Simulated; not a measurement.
**MgS (Fm-3m): dielectric-dependent hybrid calculation**

A script is to give a dielectric-dependent hybrid calculation; the system is MgS (Fm-3m).

All numbers are computed with an electronic-structure code through its Python package. The levels of theory stand in the script.

### 1 Starting point

It takes space group Fm-3m (No. 225, cubic). Conventional cell: a = 5.203 Å, b = 5.203 Å, c = 5.203 Å, α = 90.00°, β = 90.00°, γ = 90.00°. Around Mg (site symmetry m-3m) lie 6 S at 2.60 Å. S (site symmetry m-3m) has 6 Mg at 2.60 Å as nearest neighbours.

No structure file is read: the coordinates are typed or built in the script.

### 2 Script

ddh.py reads:

```python
import dft as az
import numpy as np
from pymatgen.core import Lattice, Structure
from pymatgen.io.ase import AseAtomsAdaptor


def count_gap(report):
    # lowest empty less highest filled band, counting bands; zero where they overlap
    return max(report.get("gap_by_band_count_ev") or 0.0, 0.0)

pmg_structure = Structure(
    Lattice([(0.0, 2.60165, 2.60165), (2.60165, 0.0, 2.60165), (2.60165, 2.60165, 0.0)]),
    ["Mg", "S"],
    [
        (0.0, 0.0, 0.0),
        (0.5, 0.5, 0.5),
    ],
)
mgs = az.Crystal.from_ase(AseAtomsAdaptor.get_atoms(pmg_structure))

calculation = (
    mgs.calculation()
    .kpoints(4, 4, 4)
    .basis(18 * az.Ha)
    .occupations("fixed")
    .band_table()
)
semilocal = calculation.functional("pbesol").run(threads=1).report
hybrid = calculation.functional(exchange="pbesol", correlation="pbesol", exact_fraction="inverse_dielectric").run(threads=1).report
alpha = hybrid["hybrid"]["exact_exchange_fraction"]
print(f"fraction of exact exchange {alpha:.4f}, so eps_inf = {1 / alpha:.2f}")
print(f"gap by band count: {count_gap(semilocal):.3f} eV semilocal, {count_gap(hybrid):.3f} eV hybrid")
```

### 3 The input behind the calls

The engine receives this input (first run):

```yaml
crystal:
  lattice:
    - [0.0, 2.60165, 2.60165]
    - [2.60165, 0.0, 2.60165]
    - [2.60165, 2.60165, 0.0]
  atoms:
    - { symbol: Mg, position: [0.0, 0.0, 0.0] }
    - { symbol: S, position: [0.5, 0.5, 0.5] }
basis:
  ecutwfc: 489.804952427784
kpoints:
  mp_grid:
    grid: [4, 4, 4]
hamiltonian:
  xc: pbesol
scf:
  occupations:
    method: fixed
output:
  eigenvalues: true
```

### 4 Launch

Command:

```sh
$ python ddh.py
```

Output:

```text
fraction of exact exchange 0.1809, so eps_inf = 5.53
gap by band count: 2.675 eV semilocal, 3.961 eV hybrid
```

Run time: 18 s. Hardware: 1 thread of Arm Neoverse V1, shared host; peak memory 0.72 GiB.

### 5 Inputs of later runs

The engine's inputs for the other runs:

Run 2, against run 1:

```diff
@@ -15 +15,5 @@
-  xc: pbesol
+  xc:
+    exchange: pbesol
+    correlation: pbesol
+    exx:
+      coeff: inverse_dielectric
```

### 6 What each run gave

From the records of these 2 runs:

| run | functional | hamiltonian.xc.exchange | hamiltonian.xc.correlation | energy (eV/atom) | gap on the mesh (eV) | SCF cycles | CPU time (s) |
| --- | --- | --- | --- | --- | --- | --- | --- |
| 1 | pbesol | not set | not set | -1399.9328 | 2.68 | 6 | 0.43 |
| 2 | not set | pbesol | pbesol | -1403.4579 | 3.96 | 9 | 15 |

Totals hang on method, basis and potentials, so only like runs compare.

### 7 What came out

| quantity | value |
| --- | --- |
| runs compared | 2 |
| gap on the mesh | 2.68 (pbesol) to 3.96 eV (the functional composed in the script) |

What this shows: The fraction is 0.1809, one over a mean dielectric constant (a third of the trace) of 5.53. It opens the gap from 2.675 to 3.961 eV, by 1.29 eV. Notes:
- The k-point mesh is coarse, and energy and stress weren't tested for convergence.
- Levels are Kohn-Sham eigenvalues on this mesh.
- The gaps are those of a coarse mesh; the run finds the dielectric constant of the semilocal functional on meshes of its own.
